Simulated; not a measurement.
# SrCo2As2 (I4/mmm): electronic structure

Aim: bands, density of states, charges and moments of SrCo2As2 (I4/mmm) at its relaxed cell.

Program: an electronic-structure code. Level of theory: DFT LDA, scalar-relativistic, plane waves, PAW. These are calculated values, not measurements.

### Step 1. Starting point

The structure is tetragonal, space group I4/mmm (No. 139). The conventional cell has a = 3.820 Å, b = 3.820 Å, c = 11.582 Å, α = 90.00°, β = 90.00°, γ = 90.00°. Sr (site symmetry 4/mmm) is surrounded by 8 As at 3.17 Å and 8 Co at 3.47 Å. Around Co (site symmetry -4m2) lie 4 As at 2.27 Å. As (site symmetry 4mm) has 4 Co at 2.27 Å and 4 Sr at 3.17 Å as nearest neighbours.

Structure file:

```xyz
10
Lattice="3.8197 0.0000 0.0000 0.0000 3.8197 0.0000 0.0000 0.0000 11.5822" Properties=species:S:1:pos:R:3 pbc="T T T"
Sr    0.0000    0.0000    0.0000
Co    0.0000    1.9098    2.8955
Co    1.9098    0.0000    2.8955
As    0.0000    0.0000    4.1287
As    0.0000    0.0000    7.4535
Sr    1.9098    1.9098    5.7911
Co    1.9098    3.8197    8.6866
Co    3.8197    1.9098    8.6866
As    1.9098    1.9098    9.9198
As    1.9098    1.9098   13.2446
```

Starting moments: Co 0.32, -0.32 μB.

### Step 2. A single point with the electronic structure

Contents of input.yaml:

```yaml
crystal:
  lattice:
    - [3.8196797942, 0.0, 0.0]
    - [0.0, 3.8196797942, 0.0]
    - [0.0, 0.0, 11.5821847746]
  atoms:
    - { symbol: Sr, position: [0.0, 0.0, 4.218e-07] }
    - { symbol: Co, position: [0.0, 0.5, 0.25], spin: 0.32 }
    - { symbol: Co, position: [0.5, 0.0, 0.25], spin: 0.32 }
    - { symbol: As, position: [0.0, 0.0, 0.3564720952] }
    - { symbol: As, position: [0.0, 0.0, 0.6435278115] }
    - { symbol: Sr, position: [0.5, 0.5, 0.4999995782] }
    - { symbol: Co, position: [0.5, 1.0, 0.75], spin: -0.32 }
    - { symbol: Co, position: [1.0, 0.5, 0.75], spin: -0.32 }
    - { symbol: As, position: [0.5, 0.5, 0.8564721885] }
    - { symbol: As, position: [0.5, 0.5, 1.1435279048] }
basis:
  ecutwfc: 420
  ecutrho_ratio: 4
kpoints:
  mp_grid: { grid: [10, 10, 4] }
  band_path:
    path:
      - [[0.0, 0.0, 0.0], [0.5, 0.5, 0.0], [0.5, 0.5, 0.5], [0.5, 0.0, 0.5], [0.0, 0.0, 0.0], [0.0, 0.0, 1.0], [0.44561953, 0.0, 1.0]]
      - [[0.55438047, 0.0, 0.0], [0.0, 0.0, 0.0]]
      - [[0.5, 0.5, 0.0], [0.55438047, 0.44561953, 0.0]]
      - [[0.44561953, 0.44561953, 1.0], [0.0, 0.0, 1.0]]
    npoints: 10
hamiltonian:
  xc: lda
scf:
  occupations: { method: gaussian, width: 0.05 }
  lower_state_search: "off"
  n_extra_bands: 41
output:
  forces: true
  stress: true
  eigenvalues: true
  populations: true
  dos: { projected: true, de: 0.02, nscf_kmesh: { grid: [15, 15, 6] } }
  bader: false
magnetization:
  spin_polarized: true
checkpoint:
  read: start.run
  write: ck
  compress: false
  write_wavefunctions: false
  write_every: 100000
```

start.run is the folder with the converged state of an earlier run on this cell.

Run with:

```sh
dft run input.yaml --threads 4 --pin off --max-ram 10240MiB --backend cpu --events-out ev --progress --plain --runs-dir out
```

Q: Predict the outcome of this session. Wanted: pressure; gap; states at the Fermi level; spin moments in spheres.

The runs gave:

| quantity | value |
| --- | --- |
| pressure | -0.01 GPa |
| gap | none (metal) |
| states at the Fermi level | 8.1 per eV per cell |
| spin moments in spheres | Co 0.29, -0.29 μB |

In words: Only this one magnetic order is considered here. There is no gap at this level of theory; the largest share of the states at the Fermi level is Co 3d (68 % of the projected weight, then As 4p with 26 %). A measured lattice constant a of SrCo2As2 is 3.955 Å (300 K; “Non-Fermi-liquid behaviors associated with a magnetic quantum-critical point in Sr(Co1-xNix)2As2 single crystals”, 2019, arxiv:1907.08238); the calculated 3.820 Å misses it by -3.4 %. 2 values of this kind are on record (3.9466 to 3.955 Å); this one was drawn at random, those with a stated uncertainty first. The calculation is for 0 K without zero-point motion. Measured lattice constant c of SrCo2As2: 11.773 Å (quoted in “KCo2As2: A New Portal for the Physics of High-Purity Metals”, 2022, arxiv:2201.10325). This calculation gives 11.582 Å (-1.6 %). 3 values of this kind are on record (11.773 to 11.801 Å); this one was drawn at random among those near their median, those with a stated uncertainty first.

**Sources of the measured values.**

At room temperature, Rietveld refinement of laboratory powder data on crushed Sn-flux crystals gives a = 3.9471 ± 0.0004 Å, c = 11.801 ± 0.001 Å and an interlayer As–As distance of 3.333 ± 0.003 Å [1]. Synchrotron powder data in the same study give c = 11.773 ± 0.001 Å [1], so the real uncertainty in c is nearer 0.03 Å than the fitting errors. A self-flux crystal has a = 3.955 ± 0.003 Å and a shorter c than either powder refinement [3]. At 7 K, fits to two powder reflections give c = 11.79 ± 0.01 Å at ambient pressure and 11.38 ± 0.01 Å at 5.8 GPa, where the collapsed tetragonal phase first appears [2]. Linear compressibilities at 7 K, averaged over pressure, are 0.0011 ± 0.0003 GPa⁻¹ along a and 0.0057 ± 0.0005 GPa⁻¹ along c in the uncollapsed phase, against 0.0016 ± 0.0002 GPa⁻¹ along c in the collapsed one [2]. The first-order collapse sets in above about 6 GPa at 7 K, with coexistence up to about 18 GPa, and at or above about 6.8 GPa on compression at room temperature; the source finds the onset nearly independent of temperature [2]. These onsets need not equal the pressure at which the two enthalpies cross.

No long-range magnetic order is seen down to 1.3 K [1] or, by NMR on a Sn-flux crystal, down to 0.05 K [4]; the latter limit is also quoted, from a private communication, for a self-flux crystal [3]. The paramagnetic state nevertheless carries strong stripe-type antiferromagnetic correlations [1], which are argued to compete with in-plane ferromagnetism [4]. A static spin-polarised calculation omits these fluctuations and may therefore favour an ordered moment. The Curie–Weiss effective moment of 1.10 ± 0.06 μB per Co, fitted between 300 and 900 K and averaged over two treatments of the data [4], is not an ordered moment. Low-temperature heat capacity gives an electronic coefficient of 37.8 ± 0.1 mJ/mol K² and a Debye temperature of 251 ± 1 K for a Sn-flux crystal [1], but 49.2 ± 0.1 mJ/mol K² and 322 ± 1 K for a self-flux crystal [3]. The two crystals differ by far more than the fitting errors. Both electronic coefficients include many-body enhancement over the bare band value. The ⁷⁵As quadrupole frequency is 8.45 MHz at 1.6 K, against 10 MHz at 250 K [1], so the colder value is the better match for a ground-state field gradient. Photoemission at 90 K places the top of the zone-centre hole band about 400 meV below the Fermi level, a figure shared with CaCo₂As₂, and the bottom of the large electron pocket at X about 500 meV below it, a figure given jointly for several ACo₂As₂ compounds [5].

Sources

[1] "Crystallographic, Electronic, Thermal and Magnetic Properties of Single-Crystal SrCo2As2" (2013, arXiv:1306.5222)
[2] "Pressure-induced collapsed-tetragonal phase in SrCo2As2" (2015, arXiv:1510.00749)
[3] "Non-Fermi-liquid behaviors associated with a magnetic quantum-critical point in Sr(Co{1-x}Ni{x})2As2 single crystals" (2019, arXiv:1907.08238)
[4] "Competing magnetic phases and itinerant magnetic frustration in SrCo$_{2}$As$_{2}$" (2019, arXiv:1907.08718)
[5] "Electronic structure of $A$Co$_2$As$_2$ ($A=$ Ca, Sr, Ba, Eu) studied using angle-resolved photoemission spectroscopy and theoretical calculations" (2021, arXiv:2107.04961)

“Non-Fermi-liquid behaviors associated with a magnetic quantum-critical point in Sr(Co1-xNix)2As2 single crystals”, 2019, arxiv:1907.08238 reports, for a bulk crystal of SrCo2As2 at 300 K: lattice constant a 3.955 ± 0.003 Å.

“KCo2As2: A New Portal for the Physics of High-Purity Metals”, 2022, arxiv:2201.10325 quotes, for a bulk crystal of SrCo2As2: lattice constant c 11.773 ± 0.001 Å.

Run time: the run behind this (10 atoms in its input, 3 SCF iterations) took 2.8 min of wall time on 4 threads of Arm Neoverse V2, with a peak memory of 3.2 GiB. The host was shared with other jobs. The program was a development build.
